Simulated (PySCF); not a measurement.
**C5H10O2: NMR shifts**

Wanted: the NMR shifts of C5H10O2 (`CC(C)(C)C(=O)O`), by calculation.

Programs: PySCF 2.14.0, with density-fitted response routines of our own. Each step states its level of theory. These are calculated values for one molecule in the gas phase, unless marked as measured. Atoms count from 0, in the outputs and in this text.

## (1) The molecule as given

17 atoms, charge 0, multiplicity 1; geometry from: GFN2-xTB.

Bonds of the start (Å): C0–C1 1.53, C1–C2 1.53, C1–C3 1.53, C1–C4 1.52, C4–O5 1.20, C4–O6 1.34, C0–H7 1.09, C0–H8 1.09, C0–H9 1.09, C2–H10 1.09, C2–H11 1.09, C2–H12 1.09, C3–H13 1.09, C3–H14 1.09, C3–H15 1.09, O6–H16 0.97.

## (2) NMR shieldings: PBE0/pcSseg-1

Job settings and geometry (Å):

```
{"job": {"kind": "nmr", "xc": "PBE0", "basis": "pcSseg-1"}, "charge": 0, "multiplicity": 1}
C     -0.189631     1.489629    -0.689730
C     -0.079482     0.104521    -0.054973
C     -0.622862    -0.965826    -1.008155
C     -0.843017     0.063017     1.273507
C      1.383368    -0.203546     0.225068
O      2.312041     0.521039    -0.011842
O      1.554035    -1.410533     0.784822
H      0.215056     2.245727    -0.021880
H      0.373041     1.527185    -1.619000
H     -1.230562     1.723626    -0.897632
H     -0.073161    -0.955246    -1.946923
H     -1.671483    -0.770286    -1.219267
H     -0.533052    -1.953060    -0.562523
H     -0.751595    -0.917070     1.733837
H     -1.895907     0.271747     1.099326
H     -0.451114     0.810209     1.960131
H      2.497326    -1.569103     0.945324
```

Method: GIAO PBE0/pcSseg-1 NMR shielding, non-relativistic, gas phase.

What will the session give for the following? ¹³C shifts against TMS (PBE0/pcSseg-1, means over atoms taken as alike); ¹H shifts against TMS (PBE0/pcSseg-1, means over atoms taken as alike); ¹⁷O shifts against H2O (PBE0/pcSseg-1). Wanted: ¹³C shifts against TMS; ¹H shifts against TMS; ¹⁷O shifts against H2O.

**Answer**, as computed:

| quantity | value |
| --- | --- |
| ¹³C shifts against TMS (PBE0/pcSseg-1, means over atoms taken as alike) | 183.6, 40.5, 29.0 ppm |
| ¹H shifts against TMS (PBE0/pcSseg-1, means over atoms taken as alike) | 5.93, 1.29 ppm |
| ¹⁷O shifts against H2O (PBE0/pcSseg-1) | 436.4, 203.5 ppm |
| measured, and computed on the same scale | C1 δ 38.7, 40.5; C0 δ 27.1, 29.0; H7 δ 1.23, 1.29 ppm |

**Reading.** At PBE0/pcSseg-1: The widest tensor belongs to O5: span 625 ppm, with a paramagnetic part of -502 ppm. 2 measured ¹³C shifts can be compared: mean absolute error 1.8 ppm, mean signed error +1.8 ppm. The one measured ¹H shift is missed by +0.06 ppm (computed less measured, unscaled). Vibration, temperature and solvent are missing from the calculation, and it holds one conformer, so part of the miss against the measured shifts is not the functional's.

**Sources of the measured values.**

Pretsch, Buehlmann, Badertscher, Structure Determination of Organic Compounds, 4th ed. (2009) reports, for a solution: ¹³C shift of C1 against TMS 38.7 ppm; ¹³C shift of C0, C2, C3 against TMS 27.1 ppm; ¹H shift of H7, H8, H9, H10, H11 and 4 more against TMS 1.23 ppm.

Run time: the PBE0/pcSseg-1 NMR shielding run behind this (17 atoms in its input) needed 16 s of wall time on one thread (processor not recorded).
